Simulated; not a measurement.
# Cl3H2NbO2: single points with varied inputs

Aim: run Cl3H2NbO2 under a spread of inputs, and see what each costs and gives.

The runs use an electronic-structure code, Gaussian basis; the settings change from run to run.

## (1) The relaxed structure

The geometry comes from an earlier relaxation with PBE0-D4 in a triple-zeta def2 set; it is a stationary point, not always the lowest conformer. Nb takes a core potential in def2 sets; no spin-orbit term is included.

SMILES `[OH][Nb]([OH])([Cl])([Cl])[Cl]`, 8 atoms, charge 0, spin multiplicity 1.

Atoms are counted from 1 here; the program's logs count them from 0.

Bond lengths: O1–Nb2 1.863 Å, O1–H7 0.963 Å, Nb2–O3 1.880 Å, Nb2–Cl4 2.277 Å, Nb2–Cl5 2.322 Å, Nb2–Cl6 2.331 Å, O3–H8 0.959 Å. Angles: Nb2–O1–H7 122.1°, O1–Nb2–O3 91.6°, O1–Nb2–Cl4 114.2°, O1–Nb2–Cl5 91.4°, O1–Nb2–Cl6 123.4°, O3–Nb2–Cl4 94.3°, O3–Nb2–Cl5 169.6°, O3–Nb2–Cl6 84.0°, Cl4–Nb2–Cl5 93.6°, Cl4–Nb2–Cl6 122.4°, Cl5–Nb2–Cl6 86.1°, Nb2–O3–H8 138.4°.

As a file:

```xyz
8

O     1.6477   -0.2364   -0.5120
Nb   -0.1592    0.1850   -0.3485
O    -0.3385   -0.9360    1.1504
Cl   -1.5324   -1.0673   -1.6635
Cl    0.0375    1.8820   -1.9205
Cl   -0.9692    1.8302    1.0908
H     2.0941   -0.8251    0.1054
H    -0.6878   -0.8895    2.0421
```

## (2) r2SCAN50/x2c-TZVPPall

This run has charge -1, multiplicity 2, restricted open-shell orbitals, a point charge of 0.50 e beside it.

Contents of in.yaml:

```yaml
crystal:
  periodic: [false, false, false]
  atoms:
    - {symbol: O, position_ang: [1.647738, -0.236379, -0.512048]}
    - {symbol: Nb, position_ang: [-0.159224, 0.184977, -0.348482]}
    - {symbol: O, position_ang: [-0.338532, -0.935960, 1.150440]}
    - {symbol: Cl, position_ang: [-1.532356, -1.067281, -1.663470]}
    - {symbol: Cl, position_ang: [0.037472, 1.881960, -1.920504]}
    - {symbol: Cl, position_ang: [-0.969236, 1.830152, 1.090813]}
    - {symbol: H, position_ang: [2.094125, -0.825079, 0.105363]}
    - {symbol: H, position_ang: [-0.687788, -0.889488, 2.042085]}
basis:
  gaussian: {orbitals: x2c-TZVPPall, point_charges: [{charge: 0.50, position_ang: [5.457, 0.766, -0.628]}]}
total_charge: -1
magnetization: {spin_polarized: false, initial_magnetization: 1}
hamiltonian: {xc: {name: r2SCAN50}}
output: {forces: true}
```

Run with:

```sh
> dft run in.yaml --threads 4 --pin off --events-out ev --progress --plain --max-ram 11315MiB
```

Output:

```text
Functional definition: r2SCAN50
  name "r2SCAN50"
  cite "Bursch, Neugebauer, Ehlert & Grimme, J. Chem. Phys. 156, 134105 (2022) doi:10.1063/5.0086040"
  cite "Furness, Kaplan, Ning, Perdew & Sun, J. Phys. Chem. Lett. 11, 8208 (2020) doi:10.1021/acs.jpclett.0c02405"
  cite "Furness, Kaplan, Ning, Perdew & Sun, J. Phys. Chem. Lett. 11, 9248 (2020) doi:10.1021/acs.jpclett.0c03077"
  parent r2scan
  parameter a = 0.5
  parameter k0 = 0.174
  parameter k1 = 0.065
  parameter a1 = 4.9479
  exchange = (1 - a)*r2scan_x(k0 = k0, k1 = k1, a1 = a1) + a*exact_x
  correlation = r2scan_c
2182 factors; their error is unknown
mean field evaluation 1: about -145748.0022 eV, gradient 5.3e1 eV
mean field evaluation 2: about -145736.8020 eV, gradient 9.7e1 eV
mean field evaluation 4: about -145752.9453 eV, gradient 4.4e0 eV
mean field evaluation 8: about -145752.9859 eV, gradient 2.1e-1 eV
mean field evaluation 16: about -145753.7684 eV, gradient 1.6e-1 eV
mean field evaluation 32: about -145753.7685 eV, gradient 3.5e-5 eV
mean field evaluation 64: about -145753.2104 eV, gradient 6.2e0 eV
mean field -145753.76852679 eV, -5356.3521979067 hartree, gradient 1.2e-5 eV, S^2 0.750000; 6 other end points of the search recorded, 0 dependent functions left out
the calculation of the forces begins
reference -145753.76854805 eV, -5356.3521986881 hartree; 56, 55 occupied and 239, 240 virtual orbitals, 2182 factors
Total energy: -145753.76854805 eV, -5356.3521986881 hartree
Relativity: scalar
Atom 0 at     1.647738    -0.236379    -0.512048 Å, force     2.293451    -0.670242     0.535640 eV/Å
Atom 1 at    -0.159224     0.184977    -0.348482 Å, force    -0.661999     0.781963     0.241155 eV/Å
Atom 2 at    -0.338532    -0.935960     1.150440 Å, force    -0.163588    -2.181788     2.126564 eV/Å
Atom 3 at    -1.532356    -1.067281    -1.663470 Å, force    -0.778295    -0.616061    -0.637096 eV/Å
Atom 4 at     0.037472     1.881960    -1.920504 Å, force     0.317517     1.090189    -1.489056 eV/Å
Atom 5 at    -0.969236     1.830152     1.090813 Å, force    -0.301843     0.682506     0.652601 eV/Å
Atom 6 at     2.094125    -0.825079     0.105363 Å, force    -0.779349     0.455177    -0.453570 eV/Å
Atom 7 at    -0.687788    -0.889488     2.042085 Å, force     0.301030     0.442849    -0.938002 eV/Å
Dipole moment:     0.050196    -0.537616     0.548722 e Å
```

It took 97 s on 4 threads of Arm Neoverse V2, shared host; peak memory 2.9 GiB.

Largest force 3.051 eV/Å.

## (3) wB97X/def2-mTZVP

Options: density fitting with def2-universal-jkfit, a point charge of 1.00 e beside it, high accuracy.

in.yaml, as its differences from that of step 2:

```diff
@@ -12,6 +12,4 @@
 basis:
-  gaussian: {orbitals: x2c-TZVPPall, point_charges: [{charge: 0.50, position_ang: [5.457, 0.766, -0.628]}]}
-total_charge: -1
-magnetization: {spin_polarized: false, initial_magnetization: 1}
-hamiltonian: {xc: {name: r2SCAN50}}
-output: {forces: true}
+  gaussian: {orbitals: def2-mTZVP, fitting: {mean_field: def2-universal-jkfit}, point_charges: [{charge: 1.00, position_ang: [6.975, -0.842, 0.149]}]}
+hamiltonian: {xc: {name: wB97X}}
+accuracy: high
```

Same command.

Output:

```text
Functional definition: wB97X
  name "wB97X"
  cite "Chai & Head-Gordon, J. Chem. Phys. 128, 084106 (2008) doi:10.1063/1.2834918"
  cite "Becke, J. Chem. Phys. 107, 8554 (1997) doi:10.1063/1.475007"
  parameter omega = 0.3/bohr
  parameter cx = 0.157706
  parameter cx1 = 0.726479
  parameter cx2 = 1.04760
  parameter cx3 = -5.70635
  parameter cx4 = 13.2794
  parameter css1 = -4.33879
  parameter css2 = 18.2308
  parameter css3 = -31.7430
  parameter css4 = 17.2901
  parameter cos1 = 2.37031
  parameter cos2 = -11.3995
  parameter cos3 = 6.58405
  parameter cos4 = -3.78132
  # The coefficients of nought are those of the uniform gas.
  exchange = spin_sum(e_x_unif_sr(omega)*poly(b97_u_x, 1 - cx, cx1, cx2, cx3, cx4)) + cx*exact_x_sr(omega)
      + exact_x_lr(omega)
  correlation = spin_sum(e_c_pw_same_spin*poly(b97_u_same, 1, css1, css2, css3, css4))
      + integral(e_c_pw_opposite_spin*poly(b97_u_opposite, 1, cos1, cos2, cos3, cos4))
829 factors; integrals over basis functions are off by at most 9.3e-1 eV
829 factors; integrals over basis functions are off by at most 7.7e-6 eV
mean field evaluation 1: about -43240.0628 eV, gradient 8.2e1 eV
mean field evaluation 2: about -43182.9817 eV, gradient 2.1e2 eV
mean field evaluation 4: about -43252.3761 eV, gradient 9.2e0 eV
mean field evaluation 8: about -43252.5416 eV, gradient 4.1e-1 eV
mean field evaluation 16: about -43252.5419 eV, gradient 1.9e-4 eV
mean field -43252.54185813 eV, -1589.5015956606 hartree, gradient 7.7e-8 eV, S^2 0.000000; 0 other end points of the search recorded, 0 dependent functions left out
reference -43252.54185192 eV, -1589.5015954321 hartree; 41, 41 occupied and 112, 112 virtual orbitals, 829 factors
Total energy: -43252.54185192 eV, -1589.5015954321 hartree
```

Run time: 17 s. Hardware: 4 threads of Arm Neoverse V2, shared host; peak memory 0.96 GiB.

## (4) wB97X/def2-TZVPD

in.yaml, as its differences from that of step 3:

```diff
@@ -12,4 +12,4 @@
 basis:
-  gaussian: {orbitals: def2-mTZVP, fitting: {mean_field: def2-universal-jkfit}, point_charges: [{charge: 1.00, position_ang: [6.975, -0.842, 0.149]}]}
+  gaussian: {orbitals: def2-TZVPD}
 hamiltonian: {xc: {name: wB97X}}
-accuracy: high
+output: {forces: true}
```

Launched as before.

Output:

```text
Functional definition: wB97X
  name "wB97X"
  cite "Chai & Head-Gordon, J. Chem. Phys. 128, 084106 (2008) doi:10.1063/1.2834918"
  cite "Becke, J. Chem. Phys. 107, 8554 (1997) doi:10.1063/1.475007"
  parameter omega = 0.3/bohr
  parameter cx = 0.157706
  parameter cx1 = 0.726479
  parameter cx2 = 1.04760
  parameter cx3 = -5.70635
  parameter cx4 = 13.2794
  parameter css1 = -4.33879
  parameter css2 = 18.2308
  parameter css3 = -31.7430
  parameter css4 = 17.2901
  parameter cos1 = 2.37031
  parameter cos2 = -11.3995
  parameter cos3 = 6.58405
  parameter cos4 = -3.78132
  # The coefficients of nought are those of the uniform gas.
  exchange = spin_sum(e_x_unif_sr(omega)*poly(b97_u_x, 1 - cx, cx1, cx2, cx3, cx4)) + cx*exact_x_sr(omega)
      + exact_x_lr(omega)
  correlation = spin_sum(e_c_pw_same_spin*poly(b97_u_same, 1, css1, css2, css3, css4))
      + integral(e_c_pw_opposite_spin*poly(b97_u_opposite, 1, cos1, cos2, cos3, cos4))
1679 factors; their error is unknown
421 factors; integrals over basis functions are off by at most 4.0e-5 eV
mean field evaluation 1: about -43241.8853 eV, gradient 8.2e1 eV
mean field evaluation 2: about -43189.6590 eV, gradient 2.0e2 eV
mean field evaluation 4: about -43253.9664 eV, gradient 7.3e0 eV
mean field evaluation 8: about -43254.0824 eV, gradient 4.0e-1 eV
mean field evaluation 16: about -43254.1502 eV, gradient 1.2e-3 eV
mean field -43254.15022559 eV, -1589.5607020744 hartree, gradient 7.6e-5 eV, S^2 0.000000; 0 other end points of the search recorded, 0 dependent functions left out
the calculation of the forces begins
reference -43254.15015000 eV, -1589.5606992964 hartree; 41, 41 occupied and 235, 235 virtual orbitals, 1679 factors
Total energy: -43254.15015000 eV, -1589.5606992964 hartree
Atom 0 at     1.647738    -0.236379    -0.512048 Å, force     0.006019    -0.022991     0.029584 eV/Å
Atom 1 at    -0.159224     0.184977    -0.348482 Å, force     0.052137    -0.084011     0.041794 eV/Å
Atom 2 at    -0.338532    -0.935960     1.150440 Å, force    -0.012638    -0.007542     0.033680 eV/Å
Atom 3 at    -1.532356    -1.067281    -1.663470 Å, force    -0.041886    -0.045776    -0.044117 eV/Å
Atom 4 at     0.037472     1.881960    -1.920504 Å, force     0.016106     0.074853    -0.079551 eV/Å
Atom 5 at    -0.969236     1.830152     1.090813 Å, force    -0.037264     0.069899     0.072537 eV/Å
Atom 6 at     2.094125    -0.825079     0.105363 Å, force     0.006015     0.014063    -0.027194 eV/Å
Atom 7 at    -0.687788    -0.889488     2.042085 Å, force     0.011510     0.001504    -0.026732 eV/Å
Dipole moment:     0.261161    -0.564653     0.571010 e Å
```

Wall time 15 s (4 threads of Arm Neoverse V2, shared host); peak memory 1.4 GiB.

Largest force 0.110 eV/Å, dipole 4.06 D.

## (5) B2PLYP/cc-pVTZ-DK

Options: atoms shaken by 0.08 Å.

Contents of in.yaml:

```yaml
crystal:
  periodic: [false, false, false]
  atoms:
    - {symbol: O, position_ang: [1.710010, -0.142784, -0.468138]}
    - {symbol: Nb, position_ang: [-0.004177, 0.243361, -0.480390]}
    - {symbol: O, position_ang: [-0.324050, -0.841797, 1.078315]}
    - {symbol: Cl, position_ang: [-1.458080, -1.069898, -1.793003]}
    - {symbol: Cl, position_ang: [0.052931, 1.852238, -1.853479]}
    - {symbol: Cl, position_ang: [-1.101421, 1.739928, 1.118225]}
    - {symbol: H, position_ang: [2.132094, -0.924622, 0.050425]}
    - {symbol: H, position_ang: [-0.593937, -0.882244, 2.137413]}
basis:
  gaussian: {orbitals: cc-pVTZ-DK}
hamiltonian: {xc: {name: B2PLYP}}
output: {forces: true}
```

Launched as before.

Output:

```text
Functional definition: B2PLYP
  name "B2PLYP"
  cite "Grimme, J. Chem. Phys. 124, 034108 (2006) doi:10.1063/1.2148954"
  cite "Becke, Phys. Rev. A 38, 3098 (1988) doi:10.1103/PhysRevA.38.3098"
  cite "Lee, Yang & Parr, Phys. Rev. B 37, 785 (1988) doi:10.1103/PhysRevB.37.785"
  parameter a = 0.53
  parameter c = 0.27
  exchange = (1 - a)*b88_x + a*exact_x
  correlation = (1 - c)*lyp_c + c*(mp2_os + mp2_ss)
1709 factors; integrals over basis functions are off by at most 7.6e-4 eV
mean field evaluation 1: about -145707.0790 eV, gradient 7.4e1 eV
mean field evaluation 2: about -145707.1446 eV, gradient 7.4e1 eV
mean field evaluation 4: about -145715.3862 eV, gradient 2.4e1 eV
mean field evaluation 8: about -145716.4490 eV, gradient 4.5e-1 eV
mean field evaluation 16: about -145716.4530 eV, gradient 8.3e-4 eV
mean field -145716.45302842 eV, -5354.9808786352 hartree, gradient 5.5e-6 eV, S^2 0.000000; 0 other end points of the search recorded, 0 dependent functions left out
31 core orbitals not correlated: weight in the atoms' cores, before any rotation towards them, 1.000 or more for the frozen orbitals, at most 0.000 for the correlated occupied ones
reference -145716.45323881 eV, -5354.9808863668 hartree; 24, 24 occupied and 212, 212 virtual orbitals, 1709 factors
second order -51.68511960 eV of doubles, -0.00000000 eV of singles
the calculation of the forces begins
Total energy: -145730.40822110 eV, -5355.4937225070 hartree
Relativity: scalar
Atom 0 at     1.710010    -0.142784    -0.468138 Å, force     5.415991    -2.951104     1.012235 eV/Å
Atom 1 at    -0.004177     0.243361    -0.480390 Å, force    -6.131548    -3.032995     4.384100 eV/Å
Atom 2 at    -0.324050    -0.841797     1.078315 Å, force    -0.427002    -0.685966     3.555819 eV/Å
Atom 3 at    -1.458080    -1.069898    -1.793003 Å, force     0.554232     0.215197     0.186144 eV/Å
Atom 4 at     0.052931     1.852238    -1.853479 Å, force     0.281889     3.574098    -2.819720 eV/Å
Atom 5 at    -1.101421     1.739928     1.118225 Å, force     0.370071     0.381351    -0.598433 eV/Å
Atom 6 at     2.132094    -0.924622     0.050425 Å, force    -1.000589     2.056516    -1.246044 eV/Å
Atom 7 at    -0.593937    -0.882244     2.137413 Å, force     0.936956     0.442904    -4.474100 eV/Å
Dipole moment:     0.693316    -0.468913     0.248117 e Å
```

Run time: 34 s. Hardware: 4 threads of Arm Neoverse V2, shared host; peak memory 1.1 GiB.

Largest force 8.125 eV/Å, dipole 4.19 D.

## (6) B97M-V/ANO-RCC-VTZP

Set apart from the defaults: charge +1, multiplicity 2, finite nuclei, the search for lower states set to off.

Contents of in.yaml:

```yaml
crystal:
  periodic: [false, false, false]
  atoms:
    - {symbol: O, position_ang: [1.647738, -0.236379, -0.512048]}
    - {symbol: Nb, position_ang: [-0.159224, 0.184977, -0.348482]}
    - {symbol: O, position_ang: [-0.338532, -0.935960, 1.150440]}
    - {symbol: Cl, position_ang: [-1.532356, -1.067281, -1.663470]}
    - {symbol: Cl, position_ang: [0.037472, 1.881960, -1.920504]}
    - {symbol: Cl, position_ang: [-0.969236, 1.830152, 1.090813]}
    - {symbol: H, position_ang: [2.094125, -0.825079, 0.105363]}
    - {symbol: H, position_ang: [-0.687788, -0.889488, 2.042085]}
basis:
  gaussian: {orbitals: ANO-RCC-VTZP, nuclear_model: gaussian}
total_charge: 1
magnetization: {spin_polarized: true, initial_magnetization: 1}
hamiltonian: {xc: {name: B97M-V}}
scf: {lower_state_search: off}
output: {forces: true}
```

Launched as before.

Output:

```text
Functional definition: B97M-V
  name "B97M-V"
  cite "Mardirossian & Head-Gordon, J. Chem. Phys. 142, 074111 (2015) doi:10.1063/1.4907719"
  cite "Becke, J. Chem. Phys. 107, 8554 (1997) doi:10.1063/1.475007"
  cite "Vydrov & Van Voorhis, J. Chem. Phys. 133, 244103 (2010) doi:10.1063/1.3521275"
  # Of w^i u^j: cxij and so on, Table III.
  parameter cx00 = 1.000
  parameter cx01 = 1.308
  parameter cx02 = 1.901
  parameter cx10 = 0.416
  parameter cx11 = 3.070
  parameter css00 = 1.000
  parameter css02 = -1.855
  parameter css10 = -5.668
  parameter css32 = -20.497
  parameter css42 = -20.364
  parameter cos00 = 1.000
  parameter cos01 = 1.573
  parameter cos03 = -6.298
  parameter cos10 = 2.535
  parameter cos32 = -6.427
  parameter b = 6.0
  parameter c = 0.01
  gx(w, u) = cx00 + cx01*u + cx02*u^2 + (cx10 + cx11*u)*w
  gss(w, u) = css00 + css02*u^2 + css10*w + (css32*w^3 + css42*w^4)*u^2
  gos(w, u) = cos00 + cos01*u + cos03*u^3 + cos10*w + cos32*w^3*u^2
  exchange = spin_sum(e_x_unif_s*gx(b97_w, b97_u_x))
  correlation = spin_sum(e_c_pw_mod_same_spin*gss(b97_w, b97_u_same))
      + integral(e_c_pw_mod_opposite_spin*gos(b97_w_opposite, b97_u_opposite)) + vv10(b, c)
these checks for a lower state are left out or cut short: stability, starts, cluster_reference, orbital_swaps, neighbouring_geometries, increment
2115 factors; their error is unknown
mean field evaluation 1: about -145691.4393 eV, gradient 7.7e1 eV
mean field evaluation 2: about -145391.5949 eV, gradient 2.4e2 eV
mean field evaluation 4: about -145679.6971 eV, gradient 8.8e1 eV
mean field evaluation 8: about -145712.5377 eV, gradient 4.0e0 eV
mean field evaluation 16: about -145712.5875 eV, gradient 1.6e-1 eV
mean field evaluation 32: about -145712.5875 eV, gradient 3.9e-5 eV
mean field -145712.58753844 eV, -5354.8388244984 hartree, gradient 2.9e-6 eV, S^2 0.755855; 0 other end points of the search recorded, 0 dependent functions left out
the calculation of the forces begins
reference -145712.58764088 eV, -5354.8388282629 hartree; 55, 54 occupied and 203, 204 virtual orbitals, 2115 factors
Total energy: -145712.58764088 eV, -5354.8388282629 hartree
Relativity: scalar
Atom 0 at     1.647738    -0.236379    -0.512048 Å, force    -0.846029     0.276211    -0.033814 eV/Å
Atom 1 at    -0.159224     0.184977    -0.348482 Å, force     0.991992    -2.221202     0.373883 eV/Å
Atom 2 at    -0.338532    -0.935960     1.150440 Å, force    -0.260184     0.706837    -0.095971 eV/Å
Atom 3 at    -1.532356    -1.067281    -1.663470 Å, force     0.181880     0.160444    -0.080447 eV/Å
Atom 4 at     0.037472     1.881960    -1.920504 Å, force    -0.260955     0.872014    -0.174668 eV/Å
Atom 5 at    -0.969236     1.830152     1.090813 Å, force     0.031343     0.577126    -0.150115 eV/Å
Atom 6 at     2.094125    -0.825079     0.105363 Å, force     0.178476    -0.066802    -0.022499 eV/Å
Atom 7 at    -0.687788    -0.889488     2.042085 Å, force    -0.016524    -0.304629     0.183631 eV/Å
Dipole moment:     0.098912    -0.174436     0.569370 e Å
Checks for a lower state left out: stability, starts, cluster_reference, orbital_swaps, neighbouring_geometries, increment
```

Run time: 41 s. Hardware: 4 threads of Arm Neoverse V2, shared host; peak memory 0.9 GiB.

Largest force 2.461 eV/Å, ⟨S²⟩ 0.756.

## (7) wPBEh/def2-SVPD

This run has charge +1, multiplicity 2.

in.yaml, as its differences from that of step 6:

```diff
@@ -12,7 +12,6 @@
 basis:
-  gaussian: {orbitals: ANO-RCC-VTZP, nuclear_model: gaussian}
+  gaussian: {orbitals: def2-SVPD}
 total_charge: 1
 magnetization: {spin_polarized: true, initial_magnetization: 1}
-hamiltonian: {xc: {name: B97M-V}}
-scf: {lower_state_search: off}
+hamiltonian: {xc: {name: wPBEh}}
 output: {forces: true}
```

The command is unchanged.

Output:

```text
Functional definition: wPBEh
  name "wPBEh"
  cite "Heyd, Scuseria & Ernzerhof, J. Chem. Phys. 118, 8207 (2003) doi:10.1063/1.1564060"
  cite "Krukau, Vydrov, Izmaylov & Scuseria, J. Chem. Phys. 125, 224106 (2006) doi:10.1063/1.2404663"
  cite "Heyd & Scuseria, J. Chem. Phys. 120, 7274 (2004) doi:10.1063/1.1668634"
  cite "Ernzerhof & Perdew, J. Chem. Phys. 109, 3313 (1998) doi:10.1063/1.476928"
  cite "Perdew, Burke & Ernzerhof, Phys. Rev. Lett. 77, 3865 (1996) doi:10.1103/PhysRevLett.77.3865"
  parent pbe
  parameter a = 0.25
  parameter omega = 0.11/bohr
  exchange = wpbe_x - a*pbe_x_sr(omega) + a*exact_x_sr(omega)
  correlation = pbe_c
1662 factors; integrals over basis functions are off by at most 1.0e-3 eV
155 factors; integrals over basis functions are off by at most 8.0e-7 eV
mean field evaluation 1: about -43194.8044 eV, gradient 6.9e1 eV
mean field evaluation 2: about -42920.1553 eV, gradient 2.3e2 eV
mean field evaluation 4: about -43206.0952 eV, gradient 3.5e1 eV
mean field evaluation 8: about -43212.5409 eV, gradient 2.7e0 eV
mean field evaluation 16: about -43212.6883 eV, gradient 3.6e-2 eV
mean field evaluation 32: about -43212.6883 eV, gradient 4.4e-5 eV
mean field evaluation 64: about -43211.8229 eV, gradient 3.4e0 eV
mean field -43212.68834712 eV, -1588.0370061445 hartree, gradient 1.1e-5 eV, S^2 0.761890; 8 other end points of the search recorded, 0 dependent functions left out
the calculation of the forces begins
reference -43212.68841004 eV, -1588.0370084568 hartree; 41, 40 occupied and 136, 137 virtual orbitals, 1662 factors
Total energy: -43212.68841004 eV, -1588.0370084568 hartree
Atom 0 at     1.647738    -0.236379    -0.512048 Å, force    -1.111255     0.487252    -0.183250 eV/Å
Atom 1 at    -0.159224     0.184977    -0.348482 Å, force     0.905117    -3.085352     0.622496 eV/Å
Atom 2 at    -0.338532    -0.935960     1.150440 Å, force    -0.119120     0.903980    -0.557600 eV/Å
Atom 3 at    -1.532356    -1.067281    -1.663470 Å, force     0.306561     0.309321    -0.010533 eV/Å
Atom 4 at     0.037472     1.881960    -1.920504 Å, force    -0.283972     1.169341    -0.214878 eV/Å
Atom 5 at    -0.969236     1.830152     1.090813 Å, force     0.006936     0.816609    -0.263526 eV/Å
Atom 6 at     2.094125    -0.825079     0.105363 Å, force     0.396004    -0.260532     0.130482 eV/Å
Atom 7 at    -0.687788    -0.889488     2.042085 Å, force    -0.100270    -0.340620     0.476808 eV/Å
Dipole moment:     0.123293    -0.063756     0.582943 e Å
```

Wall time 22 s (4 threads of Arm Neoverse V2, shared host); peak memory 0.99 GiB.

Largest force 3.275 eV/Å, ⟨S²⟩ 0.762.

(Part 1 of 2 ends here.)
